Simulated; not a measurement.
# TePb: the cell at several levels of theory

How does the equilibrium cell of the known phase of TePb (Fm-3m) with 2 atoms a cell depend on the functional? It is relaxed with PBE, r2SCAN, PBEsol, LDA and HSE06.

Code: an electronic-structure code. PAW datasets, plane waves, zero pressure. Computed at 0 K without zero-point motion; spin polarisation is off.

**The experiment to reproduce.**

From “Correlated local dipoles in PbTe”, 2017, arxiv:1709.02863, for a bulk crystal of TePb at 200 K: lattice constant a 6.4494 ± 0.0001 Å.

How close the calculation comes is told below.

## (1) The system as given

The symmetry is Fm-3m (No. 225, cubic); a = 6.462 Å in the conventional setting, 33.73 Å³ an atom. Near Te stand 6 Pb at 3.23 Å; near Pb stand 6 Te at 3.23 Å.

Structure file:

```cif
data_structure
_symmetry_space_group_name_H-M 'Fm-3m'
_symmetry_Int_Tables_number 225
_cell_length_a 6.4620
_cell_length_b 6.4620
_cell_length_c 6.4620
_cell_angle_alpha 90.000
_cell_angle_beta 90.000
_cell_angle_gamma 90.000
_cell_volume 269.84
loop_
_atom_site_label
_atom_site_type_symbol
_atom_site_symmetry_multiplicity
_atom_site_Wyckoff_symbol
_atom_site_fract_x
_atom_site_fract_y
_atom_site_fract_z
_atom_site_occupancy
Te1 Te 4 b 0.50000 0.00000 0.00000 1
Pb1 Pb 4 a 0.00000 0.00000 0.00000 1
```

## (2) Relaxation with PBE

File input.yaml:

```yaml
crystal:
  lattice:
    - [0.0, 3.231, 3.231]
    - [3.231, 0.0, 3.231]
    - [3.231, 3.231, 0.0]
  atoms:
    - { symbol: Te, position: [0.5, 0.5, 0.5] }
    - { symbol: Pb, position: [0.0, 0.0, 0.0] }
kpoints:
  mp_grid: { grid: [6, 6, 6] }
hamiltonian:
  xc: pbe
scf:
  occupations: { method: fermi_dirac, width: 0.02 }
relax:
  f_tol: 0.005
  cell: {}
```

On the command line:

```bash
> dft run input.yaml --threads 2 --pin off --max-ram 2211MiB --backend cpu --events-out ev --progress --plain --runs-dir out
```

What it wrote:

```text
Warning: RAYON_NUM_THREADS=2 ignored (pool sized by the plan → 2); use --threads N
Engine: dft, x86_64-unknown-linux-gnu
Pseudopotentials: kind: paw
Pseudopotential: Te, paw, valence charge 16, recommended cutoff 420 eV (normal), Te.paw
Pseudopotential: Pb, paw, valence charge 14, recommended cutoff 420 eV (normal), Pb.paw
Functional definition: PBE
  parameter kappa = 0.804
  parameter beta = 0.06672455060314922
  exchange = pbe_x(kappa = kappa, mu = beta*pi^2/3)
  correlation = pbe_c(beta = beta)
Crystal: 2 atoms, lattice volume = 67.459 Å³
Basis set: ecut = 420 eV, 1363 PW (Γ), exchange–correlation on 64×64×64 points (8 copies of the dense FFT grid, shifted against one another)
Bands: 19, of which v1, the nominal top of the filled ones, is band 15 counted from 1 (14 counted from 0)
Symmetry: 48 space group operations
Space group: Fm-3m (ITA 225), of the structure as read, at distance tolerance 4.1e-5 Å
k-points: 16 of 216
Non-local potential: Te, projectors of the file, l = 0: 2, l = 1: 2, l = 2: 2, l = 3: 2
Non-local potential: Pb, projectors of the file, l = 0: 2, l = 1: 2, l = 2: 2, l = 3: 2
PAW form: soft (Blöchl's): semilocal exchange-correlation on the pseudo side does not see the compensation charge
PAW one-centre angular grid: Te, 590 points (default); XC on 64 Gauss nodes
PAW one-centre angular grid: Pb, 590 points (default); XC on 64 Gauss nodes
Initial density: superposition of atomic densities (neutral atoms: chi_scale 0, normalization atom), corrected by the library's trained network
Initial wavefunctions: pseudopotential atomic-orbital guess
Functional: x = pbe(κ = 0.804, μ = 0.2195149727645171), c = pbe(β = 0.06672455060314922)
SCF iter   1: F=—  HF=-18887.166819 eV  |F-HF|=—  |Δ(HF+E_count)|=         —  Δρ=4.98e-4  dr2=1.54e-4  ethr=1.77e-3  ⟨swp⟩=6.9  Hψ=1632  notcnv=0
preconditioner: auto → none  [insulator: Δε(μ)=0.728 eV  Ē_g=14.736 eV  σ=0.020 eV  W_gap=1.00  n_scr=14 (ndim 8)  ℏωp=20.2 eV  f_vac=0.014  D(μ)=0.00/eV (n_scr^D=0)  ε∞_Penn≈2.9]
SCF iter   2: F=—  HF=-18887.165141 eV  |F-HF|=—  |Δ(HF+E_count)|=   1.68e-3  Δρ=3.69e-4  dr2=7.80e-5  ethr=5.12e-7  ⟨swp⟩=3.2  Hψ=854  notcnv=0
SCF iter   3: F=—  HF=-18887.165142 eV  |F-HF|=—  |Δ(HF+E_count)|=   1.81e-6  Δρ=1.80e-4  dr2=1.43e-5  ethr=2.60e-7  ⟨swp⟩=2.0  Hψ=425  notcnv=0
SCF iter   4: F=—  HF=-18887.165168 eV  |F-HF|=—  |Δ(HF+E_count)|=   2.56e-5  Δρ=6.16e-5  dr2=2.86e-6  ethr=4.78e-8  ⟨swp⟩=2.0  Hψ=544  notcnv=0
SCF iter   5: F=—  HF=-18887.165167 eV  |F-HF|=—  |Δ(HF+E_count)|=   1.43e-6  Δρ=2.94e-5  dr2=7.25e-7  ethr=9.53e-9  ⟨swp⟩=2.0  Hψ=539  notcnv=0
SCF iter   6: F=-18887.165166 eV  HF=-18887.165166 eV  |F-HF|=1.05e-7  |Δ(HF+E_count)|=   2.16e-7  Δρ=1.07e-5  dr2=8.80e-8  ethr=3.33e-10  ⟨swp⟩=3.8  Hψ=1330  notcnv=0
SCF 1 converged in 6 iterations: F = -18887.165166 eV  dr2 = 8.80e-8
relax step   1: F+E_penalty+E_count = -18887.16516631 eV  Δ(F+E_penalty+E_count) = +0.000e0 eV  max|allowed force component| = 1.614e-29 eV/Å  Δτ_max = 0.0000 Å  P = +2.142 GPa  Ω = 67.459 Å³  (6 SCF iters, dr2 threshold 1.00e-7 eV, accepted)
Crystal: 2 atoms, lattice volume = 71.872 Å³
Basis set: ecut = 420 eV, 1411 PW (Γ), exchange–correlation on 64×64×64 points (8 copies of the dense FFT grid, shifted against one another)
Initial density: handed on by an earlier stage of this run
Initial wavefunctions: those handed on with the density
iter 1 solved again at ethr=3.43e-6 eV; its pass at ethr=3.10e-3 eV (dr2=1.03e-3 eV) is discarded
SCF iter   1: F=—  HF=-18887.184659 eV  |F-HF|=—  |Δ(HF+E_count)|=         —  Δρ=9.06e-4  dr2=8.34e-4  ethr=3.43e-6  ⟨swp⟩=2.7  Hψ=2188  notcnv=0
preconditioner: auto → none  [insulator: Δε(μ)=0.858 eV  Ē_g=14.548 eV  σ=0.020 eV  W_gap=1.00  n_scr=14 (ndim 8)  ℏωp=19.6 eV  f_vac=0.027  D(μ)=0.00/eV (n_scr^D=0)  ε∞_Penn≈2.8]
SCF iter   2: F=—  HF=-18887.184739 eV  |F-HF|=—  |Δ(HF+E_count)|=   8.02e-5  Δρ=4.34e-4  dr2=1.89e-4  ethr=2.78e-6  ⟨swp⟩=1.8  Hψ=320  notcnv=0
SCF iter   3: F=—  HF=-18887.184824 eV  |F-HF|=—  |Δ(HF+E_count)|=   8.49e-5  Δρ=1.96e-4  dr2=5.99e-5  ethr=6.28e-7  ⟨swp⟩=3.0  Hψ=542  notcnv=0
SCF iter   4: F=—  HF=-18887.184810 eV  |F-HF|=—  |Δ(HF+E_count)|=   1.40e-5  Δρ=3.64e-5  dr2=6.87e-7  ethr=2.00e-7  ⟨swp⟩=2.2  Hψ=418  notcnv=0
SCF iter   5: F=-18887.184811 eV  HF=-18887.184811 eV  |F-HF|=2.42e-8  |Δ(HF+E_count)|=   5.66e-7  Δρ=7.38e-6  dr2=2.19e-8  ethr=6.67e-10  ⟨swp⟩=5.1  Hψ=1096  notcnv=0
SCF 2 converged in 5 iterations: F = -18887.184811 eV  dr2 = 2.19e-8
relax step   2: F+E_penalty+E_count = -18887.18481088 eV  Δ(F+E_penalty+E_count) = -1.964e-2 eV  max|allowed force component| = 1.164e-29 eV/Å  Δτ_max = 0.0000 Å  P = -0.519 GPa  Ω = 71.872 Å³  energy of the carried Pulay correction = -5.866e-4 eV  (5 SCF iters, dr2 threshold 2.00e-7 eV, accepted)
Crystal: 2 atoms, lattice volume = 70.967 Å³
iter 1 solved again at ethr=1.89e-7 eV; its pass at ethr=3.10e-3 eV (dr2=5.68e-5 eV) is discarded
SCF iter   1: F=—  HF=-18887.186534 eV  |F-HF|=—  |Δ(HF+E_count)|=         —  Δρ=1.75e-4  dr2=3.04e-5  ethr=1.89e-7  ⟨swp⟩=3.0  Hψ=2054  notcnv=0
preconditioner: auto → none  [insulator: Δε(μ)=0.829 eV  Ē_g=14.586 eV  σ=0.020 eV  W_gap=1.00  n_scr=14 (ndim 8)  ℏωp=19.7 eV  f_vac=0.019  D(μ)=0.00/eV (n_scr^D=0)  ε∞_Penn≈2.8]
SCF iter   2: F=—  HF=-18887.186536 eV  |F-HF|=—  |Δ(HF+E_count)|=   1.67e-6  Δρ=8.33e-5  dr2=6.68e-6  ethr=1.01e-7  ⟨swp⟩=1.7  Hψ=315  notcnv=0
SCF iter   3: F=—  HF=-18887.186539 eV  |F-HF|=—  |Δ(HF+E_count)|=   2.40e-6  Δρ=3.54e-5  dr2=1.86e-6  ethr=2.23e-8  ⟨swp⟩=2.9  Hψ=539  notcnv=0
SCF iter   4: F=-18887.186538 eV  HF=-18887.186538 eV  |F-HF|=1.04e-8  |Δ(HF+E_count)|=   4.52e-7  Δρ=7.57e-6  dr2=2.92e-8  ethr=6.67e-10  ⟨swp⟩=3.6  Hψ=1245  notcnv=0
SCF 3 converged in 4 iterations: F = -18887.186538 eV  dr2 = 2.92e-8
relax step   3: F+E_penalty+E_count = -18887.18653806 eV  Δ(F+E_penalty+E_count) = -1.727e-3 eV  max|allowed force component| = 6.469e-29 eV/Å  Δτ_max = 0.0000 Å  P = -0.046 GPa  Ω = 70.967 Å³  energy of the carried Pulay correction = -4.712e-4 eV  (4 SCF iters, dr2 threshold 2.00e-7 eV, accepted)
Initial wavefunctions: pseudopotential atomic-orbital guess (no wavefunctions were taken with the density)
iter 1 solved again at ethr=2.02e-7 eV; its pass at ethr=3.10e-3 eV (dr2=6.06e-5 eV) is discarded
SCF iter   1: F=—  HF=-18887.186347 eV  |F-HF|=—  |Δ(HF+E_count)|=         —  Δρ=2.25e-4  dr2=1.22e-6  ethr=2.02e-7  ⟨swp⟩=3.7  Hψ=2442  notcnv=0
preconditioner: auto → none  [insulator: Δε(μ)=0.831 eV  Ē_g=14.586 eV  σ=0.020 eV  W_gap=1.00  n_scr=14 (ndim 8)  ℏωp=19.7 eV  f_vac=0.019  D(μ)=0.00/eV (n_scr^D=0)  ε∞_Penn≈2.8]
SCF iter   2: F=—  HF=-18887.186849 eV  |F-HF|=—  |Δ(HF+E_count)|=   5.03e-4  Δρ=1.12e-4  dr2=2.56e-7  ethr=4.06e-9  ⟨swp⟩=2.4  Hψ=527  notcnv=0
SCF iter   3: F=—  HF=-18887.187010 eV  |F-HF|=—  |Δ(HF+E_count)|=   1.60e-4  Δρ=2.15e-5  dr2=5.26e-8  ethr=8.53e-10  ⟨swp⟩=2.8  Hψ=547  notcnv=0
SCF iter   4: F=—  HF=-18887.187015 eV  |F-HF|=—  |Δ(HF+E_count)|=   5.32e-6  Δρ=6.06e-6  dr2=2.70e-9  ethr=1.75e-10  ⟨swp⟩=2.6  Hψ=485  notcnv=0
SCF iter   5: F=—  HF=-18887.187015 eV  |F-HF|=—  |Δ(HF+E_count)|=   4.64e-7  Δρ=5.39e-7  dr2=4.33e-11  ethr=8.99e-12  ⟨swp⟩=2.0  Hψ=378  notcnv=0
SCF iter   6: F=-18887.187015 eV  HF=-18887.187015 eV  |F-HF|=1.09e-11  |Δ(HF+E_count)|=   2.52e-9  Δρ=6.78e-8  dr2=2.13e-12  ethr=1.00e-12  ⟨swp⟩=6.2  Hψ=1340  notcnv=0
SCF 4 converged in 6 iterations: F = -18887.187015 eV  dr2 = 2.13e-12
relax step   4: F+E_penalty+E_count = -18887.18701535 eV  Δ(F+E_penalty+E_count) = -4.773e-4 eV  max|allowed force component| = 5.022e-29 eV/Å  Δτ_max = 0.0000 Å  P = -0.047 GPa  Ω = 70.967 Å³  stress off target by 4.67e-2 GPa  SCF on the basis re-selected at this cell (its energy is not comparable with the rows above)  (6 SCF iters)
basis re-selected at this cell: Δ(F+E_penalty+E_count) = -4.773e-4 eV, ΔP = -0.001 GPa vs the last step (what re-selecting the basis moved, of the pressure what is left beyond the Pulay correction that the steps carried, after the strain that the cell walked since its last selection, with what the two solves' SCF thresholds leave and, on support functions, any second-order correction that the steps lacked; it is no measure of the basis error at this ecutwfc). This SCF's stress stands 4.67e-2 GPa from its target on what of the cell is left free (relax.cell.stress_tol is 5.00e-2 GPa) and its largest allowed force component is 5.02e-29 eV/Å (relax.f_tol is 5.00e-3 eV/Å): within both
SCF converged after 6 iterations
Free energy (F): -18887.187015 eV
Harris-Foulkes:  -18887.187015 eV  (|F-HF|=1.09e-11)
Internal energy: -18887.187015 eV  (E = F + TS)
E sigma→0 (E₀):  -18887.187015 eV
Fermi energy:    8.323006 eV
--- Per-component energies (eV) ---
  E_band       = -335.451304
  E_kinetic    = 466.998511
  E_local      = -2461.087380  (includes V_loc(G=0)·N_el)
  E_nonlocal   = 39.730260
  E_hartree    = 1283.660232
  E_xc         = -344.941924
  E_vxc        = -236.259685  (∫ρ·V_xc dr)
  E_paw        = -15066.425825  (= ΣΔE_a)
  E_vpaw       = -712.153351  (= ΣTr[D̂ρ^β])
  E_aug_tail   = -0.000163  (compensation charges beyond the density's cutoff)
  E_ewald      = -2805.120727
  E_smearing   = -0.000000  (= −TS)
  E_closure    = 0.000000  (closes the sum)
  Σ components = -18887.187015   (vs F -18887.187015, Δ=0.00e0)
--- Forces (eV/Å), atoms counted from 1 ---
  atom   1  Te     0.00000000    -0.00000000     0.00000000
  atom   2  Pb    -0.00000000     0.00000000    -0.00000000
  max |Σ_I F_I| component: 8.47e-29 eV/Å
--- Stress (GPa, compression-positive) ---
       -0.046738      -0.000000      -0.000000
       -0.000000      -0.046738       0.000000
       -0.000000      -0.000000      -0.046738
  P = ⅓ Tr σ = -0.0467 GPa (-0.467 kbar)
--- Relaxed structure (3 steps of the walk, 3 accepted, 1 SCFs on fresh bases) ---
  F+E_penalty+E_count = -18887.18701535 eV   max|allowed force component| = 5.022e-29 eV/Å   (the final SCF, on the basis selected at the relaxed cell)
  cell:  # Å, volume = 70.9667 Å³
    - [5.095372032895589e-34, 3.2860552956691214, 3.2860552956691214]
    - [3.2860552956691214, -4.585834829606032e-34, 3.2860552956691214]
    - [3.2860552956691214, 3.2860552956691214, -7.897826650988165e-34]
  atoms:
    - { symbol: Te, position: [0.49999999999999994, 0.49999999999999994, 0.49999999999999994] }
    - { symbol: Pb, position: [1.1176473679164682e-35, -1.2418304087957747e-35, -1.241830408795549e-35] }
```

Wall time 2.2 s (2 threads of Intel Xeon 6975P-C (Granite Rapids), shared host); peak memory 0.4 GiB.

The path of the relaxation:

| step | energy change (meV/atom) | largest force (eV/Å) | pressure (GPa) | volume (Å³/atom) |
| --- | --- | --- | --- | --- |
| 1 | 0.0 | 0.0000 | 2.14 | 33.730 |
| 2 | -9.8 | 0.0000 | -0.52 | 35.936 |
| 3 | -10.7 | 0.0000 | -0.05 | 35.483 |
| 4 | -10.9 | 0.0000 | -0.05 | 35.483 |

Step 4 solves the same cell on a plane-wave basis chosen anew, so the energy can jump there without a move.

The table lists every geometry solved, with passes on a fresh basis, whose energies don't compare exactly with the rows above.

|  | before | after | change |
| --- | --- | --- | --- |
| a (Å) | 6.462 | 6.572 | +1.70 % |
| volume (Å³/atom) | 33.730 | 35.483 | +5.20 % |
| shortest distance (Å) | 3.231 | 3.286 | +1.70 % |
| space group | Fm-3m | Fm-3m | same |

(Part 1 of 4 ends here.)
